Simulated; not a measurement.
# GaPO4: relaxation and properties

This session takes GaPO4 and sets out to relax cell and atoms and compute bands, density of states and charges.

Method: DFT PBE, scalar-relativistic, plane waves, PAW.

**1. The structure to begin with**

The structure is trigonal, space group P3_121 (No. 152). Conventional cell: a = 4.899 Å, b = 4.899 Å, c = 11.034 Å, α = 90.00°, β = 90.00°, γ = 120.00°. Ga (site symmetry 2) has 4 O at 1.81 to 1.82 Å as nearest neighbours. P (site symmetry 2) has 4 O at 1.52 to 1.53 Å as nearest neighbours. O (site symmetry 1) has 1 P at 1.53 Å and 1 Ga at 1.81 Å as nearest neighbours. O (site symmetry 1) is surrounded by 1 P at 1.52 Å and 1 Ga at 1.82 Å.

Coordinates:

```
Ga P O
1.0
     4.89900    0.00000    0.00000
    -2.44950    4.24266    0.00000
     0.00000    0.00000   11.03400
Ga P O
3 3 12
Direct
  0.45650 0.00000 0.33333
  0.00000 0.45650 0.66667
  0.54350 0.54350 0.00000
  0.45580 0.00000 0.83333
  0.00000 0.45580 0.16667
  0.54420 0.54420 0.50000
  0.40690 0.31690 0.39280
  0.68310 0.09000 0.72613
  0.91000 0.59310 0.05947
  0.31690 0.40690 0.60720
  0.09000 0.68310 0.27387
  0.59310 0.91000 0.94053
  0.40870 0.27140 0.87230
  0.72860 0.13730 0.20563
  0.86270 0.59130 0.53897
  0.27140 0.40870 0.12770
  0.13730 0.72860 0.79437
  0.59130 0.86270 0.46103
```

The structure comes from the Crystallography Open Database.

**2. Quick check of gap, pressure and forces**

File input.yaml:

```yaml
crystal:
  lattice:
    - [4.899, 0.0, 0.0]
    - [-2.4495, 4.2426584531, 0.0]
    - [0.0, 0.0, 11.034]
  atoms:
    - { symbol: Ga, position: [0.4565, 0.0, 0.3333333333] }
    - { symbol: Ga, position: [0.0, 0.4565, 0.6666666667] }
    - { symbol: Ga, position: [0.5435, 0.5435, 0.0] }
    - { symbol: P, position: [0.4558, 0.0, 0.8333333333] }
    - { symbol: P, position: [0.0, 0.4558, 0.1666666667] }
    - { symbol: P, position: [0.5442, 0.5442, 0.5] }
    - { symbol: O, position: [0.4069, 0.3169, 0.3928] }
    - { symbol: O, position: [0.6831, 0.09, 0.7261333333] }
    - { symbol: O, position: [0.91, 0.5931, 0.0594666667] }
    - { symbol: O, position: [0.3169, 0.4069, 0.6072] }
    - { symbol: O, position: [0.09, 0.6831, 0.2738666667] }
    - { symbol: O, position: [0.5931, 0.91, 0.9405333333] }
    - { symbol: O, position: [0.4087, 0.2714, 0.8723] }
    - { symbol: O, position: [0.7286, 0.1373, 0.2056333333] }
    - { symbol: O, position: [0.8627, 0.5913, 0.5389666667] }
    - { symbol: O, position: [0.2714, 0.4087, 0.1277] }
    - { symbol: O, position: [0.1373, 0.7286, 0.7943666667] }
    - { symbol: O, position: [0.5913, 0.8627, 0.4610333333] }
basis:
  ecutwfc: 420
kpoints:
  mp_grid: { grid: [6, 6, 2] }
hamiltonian:
  xc: pbe
scf:
  occupations: { method: gaussian, width: 0.1 }
output:
  forces: true
  stress: true
  eigenvalues: true
```

The run is started by

```sh
> dft run input.yaml --threads 4 --pin off --max-ram 10240MiB --backend cpu --events-out ev --progress --plain --runs-dir out
```

Standard output, shortened:

```text
[...]
SCF converged after 7 iterations
Free energy (F): -20433.090754 eV
[...]
E sigma→0 (E₀):  -20433.090754 eV
Fermi energy:    5.801748 eV
[...]
--- Forces (eV/Å), atoms counted from 1 ---
  atom   1  Ga    -0.01242985     0.00000000     0.00000000
  atom   2  Ga     0.00621492    -0.01076456    -0.00000000
  atom   3  Ga     0.00621492     0.01076456     0.00000000
  atom   4  P      0.49318376     0.00000000    -0.00000000
  atom   5  P     -0.24659188     0.42710966     0.00000000
  atom   6  P     -0.24659188    -0.42710966    -0.00000000
  atom   7  O     -0.27955440    -0.19362037    -0.54147786
  atom   8  O      0.30745737    -0.14529103    -0.54147786
[...]
--- Stress (GPa, compression-positive) ---
        8.739845       0.000000      -0.000000
        0.000000       8.739845      -0.000000
       -0.000000      -0.000000       8.722370
  P = ⅓ Tr σ = 8.7340 GPa (87.340 kbar)
--- Band table (eV; the first three rows and the last of 14) ---
[...]
```

Run time: 5.5 s. Hardware: 4 threads of Arm Neoverse V2, shared host; peak memory 0.74 GiB.

Read-out: pressure 8.7 GPa, largest force 0.92 eV/Å, gap on this mesh 4.84 eV. 

(Continued in part 2 of 4.)
